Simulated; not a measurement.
# InHCl₂: energies and forces away from the minimum

Aim: displace all atoms at random from the minimum and see how well density functionals give the CCSD(T) energy and forces there.

Method: single points with forces in def2-TZVPP; program: unnamed code, Gaussian basis.

Levels: PBE-D4, r2SCAN-D4, PBE0-D4, wB97M-V, Hartree-Fock, MP2, CCSD, CCSD(T). Each coordinate is moved by a Gaussian draw of the width named (0.7 of it for atoms other than hydrogen): 0.06, 0.09 Å.

Correlated methods freeze the cores. Filled d shells of the heavier atoms are correlated. Core potentials replace the inner electrons past krypton, and spin-orbit coupling is left out.

### Step 1. Where the work starts

The minimum, relaxed at PBE0-D4: 4 atoms, charge 0, spin multiplicity 1.

Atoms are counted from 1 here; the program's logs count them from 0.

Bond lengths: Cl1–In2 2.312 Å, In2–Cl3 2.312 Å, In2–H4 1.694 Å. Angles: Cl1–In2–Cl3 111.9°, Cl1–In2–H4 124.1°, Cl3–In2–H4 124.1°.

Geometry (Å):

```xyz
4
charge 0, multiplicity 1
Cl   -1.80733    0.70878   -0.99261
In    0.14966    0.13221    0.09564
Cl    0.53802   -2.14599    0.01985
H     1.17516    1.24459    0.85692
```

Energies of the minimum (eV), from earlier single points: PBE-D4 -30228.71387, r2SCAN-D4 -30239.23477, PBE0-D4 -30230.73993, B3LYP-D4 -30241.69853, wB97M-V -30236.23184, CCSD(T) -30194.66604.

### Step 2. Structure 1, width 0.06 Å

The input, ccsdt-tzvpp/in.yaml:

```yaml
crystal:
  periodic: [false, false, false]
  atoms:
    - {symbol: Cl, position_ang: [-1.783401, 0.679983, -1.031886]}
    - {symbol: In, position_ang: [0.114817, 0.172294, 0.066044]}
    - {symbol: Cl, position_ang: [0.498891, -2.109902, -0.007190]}
    - {symbol: H, position_ang: [1.102101, 1.180057, 0.938172]}
basis:
  gaussian: {orbitals: def2-TZVPP}
correlation: {method: ccsd_t}
output: {forces: true}
```

The command line of these runs was not kept.

Log:

```text
Functional definition: HF
  name "HF"
  cite "Fock, Z. Phys. 61, 126 (1930) doi:10.1007/BF01340294"
  parent pbe
  exchange = exact_x
  correlation = 0
1057 factors; integrals over basis functions are off by at most 8.5e-4 eV
mean field evaluation 1: about -30173.9451 eV, gradient 2.0e1 eV
mean field evaluation 2: about -30173.9750 eV, gradient 2.0e1 eV
mean field evaluation 4: about -30175.2881 eV, gradient 1.6e0 eV
mean field evaluation 8: about -30175.3038 eV, gradient 1.5e-1 eV
mean field evaluation 16: about -30175.0281 eV, gradient 1.1e1 eV
mean field -30175.30392018 eV, -1108.9219655111 hartree, gradient 9.7e-7 eV, S^2 0.000000; 0 other end points of the search recorded, 0 dependent functions left out
14 core orbitals not correlated: weight in the atoms' cores, before any rotation towards them, 1.000 or more for the frozen orbitals, at most 0.000 for the correlated occupied ones
reference -30175.30392018 eV, -1108.9219655111 hartree; 14, 14 occupied and 120, 120 virtual orbitals, 1057 factors
second order -17.83779938 eV of doubles, -0.00000000 eV of singles
cycle   1  -18.17021001 eV  change   -3.3e-1 eV  update   9.1e-2
cycle   2  -18.57347009 eV  change   -4.0e-1 eV  update   2.5e-2
cycle   3  -18.64138635 eV  change   -6.8e-2 eV  update   1.4e-2
cycle   4  -18.63120267 eV  change    1.0e-2 eV  update   3.7e-3
cycle   5  -18.62870889 eV  change    2.5e-3 eV  update   1.5e-3
cycle   6  -18.62899534 eV  change   -2.9e-4 eV  update   3.7e-4
cycle   7  -18.62893660 eV  change    5.9e-5 eV  update   1.2e-4
cycle   8  -18.62893840 eV  change   -1.8e-6 eV  update   4.4e-5
cycle   9  -18.62895578 eV  change   -1.7e-5 eV  update   1.7e-5
cycle  10  -18.62894653 eV  change    9.3e-6 eV  update   5.9e-6
perturbative correction -0.68955770 eV, -0.0253407781 hartree
the calculation of the forces begins
working
working
working
Total energy: -30194.62242441 eV, -1109.6319074469 hartree
Atom 0 at    -1.783401     0.679983    -1.031886 Å, force    -0.810773     0.289397    -0.506184 eV/Å
Atom 1 at     0.114817     0.172294     0.066044 Å, force     0.485537    -0.530970     0.356327 eV/Å
Atom 2 at     0.498891    -2.109902    -0.007190 Å, force     0.055334    -0.074488    -0.021073 eV/Å
Atom 3 at     1.102101     1.180057     0.938172 Å, force     0.269902     0.316061     0.170930 eV/Å
Dipole moment:     0.269637     0.423979     0.196556 e Å
```

It took 4.2 min on 2 threads, shared host; peak memory 1.6 GiB.

The other levels were run on the same coordinates; their logs were not kept, and their results stand in the tables.

```
   method  RMS force component (eV/Å)  RMS error against CCSD(T) (eV/Å)  angle to CCSD(T) forces (°)  dipole (D)
   PBE-D4                       0.466                             0.126                         13.8        2.45
r2SCAN-D4                       0.386                             0.032                          4.7        2.60
  PBE0-D4                       0.374                             0.033                          3.9        2.62
  wB97M-V                       0.370                             0.028                          2.3        2.62
  CCSD(T)                       0.393                         reference                    reference        2.59
```

### Step 3. Structure 2, width 0.09 Å

The input, ccsdt-tzvpp/in.yaml:

```yaml
crystal:
  periodic: [false, false, false]
  atoms:
    - {symbol: Cl, position_ang: [-1.931559, 0.678730, -0.925159]}
    - {symbol: In, position_ang: [0.281227, 0.124652, 0.058809]}
    - {symbol: Cl, position_ang: [0.447140, -2.190548, 0.037398]}
    - {symbol: H, position_ang: [1.193269, 1.177511, 0.849350]}
basis:
  gaussian: {orbitals: def2-TZVPP}
correlation: {method: ccsd_t}
output: {forces: true}
```

Log:

```text
[... 6 set-up lines as earlier in the session ...]
1055 factors; integrals over basis functions are off by at most 9.5e-4 eV
mean field evaluation 1: about -30173.4433 eV, gradient 2.1e1 eV
mean field evaluation 2: about -30173.4688 eV, gradient 2.2e1 eV
mean field evaluation 4: about -30175.0898 eV, gradient 1.8e0 eV
mean field evaluation 8: about -30175.1094 eV, gradient 1.7e-1 eV
mean field evaluation 16: about -30174.7637 eV, gradient 1.2e1 eV
mean field -30175.10949705 eV, -1108.9148205926 hartree, gradient 1.1e-6 eV, S^2 0.000000; 0 other end points of the search recorded, 0 dependent functions left out
14 core orbitals not correlated: weight in the atoms' cores, before any rotation towards them, 1.000 or more for the frozen orbitals, at most 0.000 for the correlated occupied ones
reference -30175.10949705 eV, -1108.9148205926 hartree; 14, 14 occupied and 120, 120 virtual orbitals, 1055 factors
second order -17.78275541 eV of doubles, -0.00000000 eV of singles
cycle   1  -18.13318259 eV  change   -3.5e-1 eV  update   9.3e-2
cycle   2  -18.53535475 eV  change   -4.0e-1 eV  update   2.6e-2
cycle   3  -18.61073252 eV  change   -7.5e-2 eV  update   1.5e-2
cycle   4  -18.60080348 eV  change    9.9e-3 eV  update   4.3e-3
cycle   5  -18.59754956 eV  change    3.3e-3 eV  update   1.8e-3
cycle   6  -18.59790260 eV  change   -3.5e-4 eV  update   4.7e-4
cycle   7  -18.59790162 eV  change    9.8e-7 eV  update   1.8e-4
cycle   8  -18.59789385 eV  change    7.8e-6 eV  update   6.5e-5
cycle   9  -18.59791787 eV  change   -2.4e-5 eV  update   2.8e-5
cycle  10  -18.59790702 eV  change    1.1e-5 eV  update   9.9e-6
cycle  11  -18.59790619 eV  change    8.3e-7 eV  update   3.8e-6
perturbative correction -0.69785669 eV, -0.0256457605 hartree
the calculation of the forces begins
working
working
working
Total energy: -30194.40525993 eV, -1109.6239267993 hartree
Atom 0 at    -1.931559     0.678730    -0.925159 Å, force     1.591859    -0.289531     0.613051 eV/Å
Atom 1 at     0.281227     0.124652     0.058809 Å, force    -2.537301    -0.904700    -1.062438 eV/Å
Atom 2 at     0.447140    -2.190548     0.037398 Å, force     0.098458     0.246656    -0.064098 eV/Å
Atom 3 at     1.193269     1.177511     0.849350 Å, force     0.846985     0.947576     0.513485 eV/Å
Dipole moment:     0.616699     0.341367     0.230716 e Å
```

It took 4.2 min on 2 threads, shared host; peak memory 1.6 GiB.

```
   method  RMS force component (eV/Å)  RMS error against CCSD(T) (eV/Å)  angle to CCSD(T) forces (°)  dipole (D)
   PBE-D4                       0.955                             0.173                          8.1        3.36
r2SCAN-D4                       0.987                             0.072                          1.6        3.56
  PBE0-D4                       1.034                             0.038                          1.8        3.60
  wB97M-V                       1.028                             0.032                          1.0        3.64
  CCSD(T)                       1.054                         reference                    reference        3.56
```

### Step 4. All structures together

Energy above the minimum (kJ/mol):

```
structure  width (Å)  PBE-D4  r2SCAN-D4  PBE0-D4  wB97M-V  Hartree-Fock   MP2  CCSD  CCSD(T)
        1       0.06     6.1        4.2      4.1      3.7           6.4   2.2   4.0      4.2
        2       0.09    20.2       22.7     24.5     24.4          25.2  26.2  25.7     25.2
```

What each level costs and misses (shared host):

```
      method  mean energy error from CCSD(T) (kJ/mol)        mean time a point
      PBE-D4                                      3.4                    3.2 s
   r2SCAN-D4                                      1.2                    7.3 s
     PBE0-D4                                      0.4                    5.3 s
     wB97M-V                                      0.7                     15 s
Hartree-Fock                                      1.1  part of the CCSD(T) run
         MP2                                      1.6  part of the CCSD(T) run
        CCSD                                      0.4  part of the CCSD(T) run
     CCSD(T)                                        0                  4.2 min
```

For cost: PBE0-D4 comes within 0.4 kJ/mol at 5.3 s a point, where CCSD(T) needs 4.2 min.

### Step 5. Results

| quantity | value |
| --- | --- |
| energy above the minimum, CCSD(T) | 4.2, 25.2 kJ/mol |
| mean energy error | PBE-D4 3.4, r2SCAN-D4 1.2, PBE0-D4 0.4, wB97M-V 0.7, Hartree-Fock 1.1, MP2 1.6, CCSD 0.4 kJ/mol |
| mean RMS force error | PBE-D4 0.149, r2SCAN-D4 0.052, PBE0-D4 0.035, wB97M-V 0.030 eV/Å |
| largest T1 diagnostic | 0.013 |

In energy CCSD is nearest to CCSD(T) and PBE-D4 farthest. For forces wB97M-V is best, off by 4 % of the typical force, and PBE-D4 worst (21 %).
